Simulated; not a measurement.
Ge2W: convergence with smearing width

Input of the first run (smearing width 0.3 eV); the others differ in this setting and in those tied to it:

input.yaml

```yaml
crystal:
  lattice:
    - [-1.66, 1.66, 4.096]
    - [1.66, -1.66, 4.096]
    - [1.66, 1.66, -4.096]
  atoms:
    - { symbol: W, position: [0.0, 0.0, 0.0] }
    - { symbol: Ge, position: [0.6667, 0.6667, 0.0] }
    - { symbol: Ge, position: [0.3333, 0.3333, 0.0] }
hamiltonian:
  xc: pbe
  pseudopotentials: { kind: paw }
kpoints:
  mp_grid: { grid: [9, 9, 9] }
scf:
  occupations: { method: methfessel_paxton, width: 0.3 }
output:
  forces: true
  stress: true
  eigenvalues: true
```

Potentials or basis: built-in PAW.

Run with:

```sh
$ dft run input.yaml --threads 2 --pin off --max-ram 5632MiB --backend cpu --events-out ev --progress --plain --runs-dir out
```

Hardware: 2 threads of Intel(R) Xeon(R) Processor @ 2.50GHz (Skylake/Cascade Lake), with other jobs on the host.

Q: The values tried are 0.3 eV, 0.2 eV, 0.15 eV, 0.1 eV, 0.05 eV, 0.025 eV, 0.01 eV, 0.005 eV, loosest first. From which on does the largest force stay within 0.005 eV/Å of the tightest run that finished?

A: From 0.1 eV on.

| smearing width | energy less the tightest run, at zero smearing (meV/atom) | largest force (eV/Å) | SCF cycles | CPU time (s) | peak memory (GiB) |
| --- | --- | --- | --- | --- | --- |
| 0.3 eV | -0.10 | 0.565 | 6 | 8.8 | 0.39 |
| 0.2 eV | 0.05 | 0.554 | 6 | 8.4 | 0.39 |
| 0.15 eV | 0.05 | 0.546 | 6 | 8.6 | 0.39 |
| 0.1 eV | 0.02 | 0.536 | 6 | 8.7 | 0.39 |
| 0.05 eV | -0.01 | 0.534 | 5 | 7.9 | 0.39 |
| 0.025 eV | -0.01 | 0.537 | 5 | 7.8 | 0.39 |
| 0.01 eV | 0.00 | 0.536 | 5 | 8.3 | 0.39 |
| 0.005 eV | 0.00 | 0.536 | 5 | 8.3 | 0.39 |

Against the tightest run, the energy stays within 1 meV/atom from 0.3 eV on. Narrower smearing needs a denser k mesh, so at a fixed mesh the narrowest width isn't the most accurate. The tightest run that finished is the yardstick and may itself not be fully converged.

Caveat, for the tightest run too: the cell's inner coordinates are idealised or old, which leaves forces on the atoms. Spin-orbit coupling is left out, which matters for the levels of W.
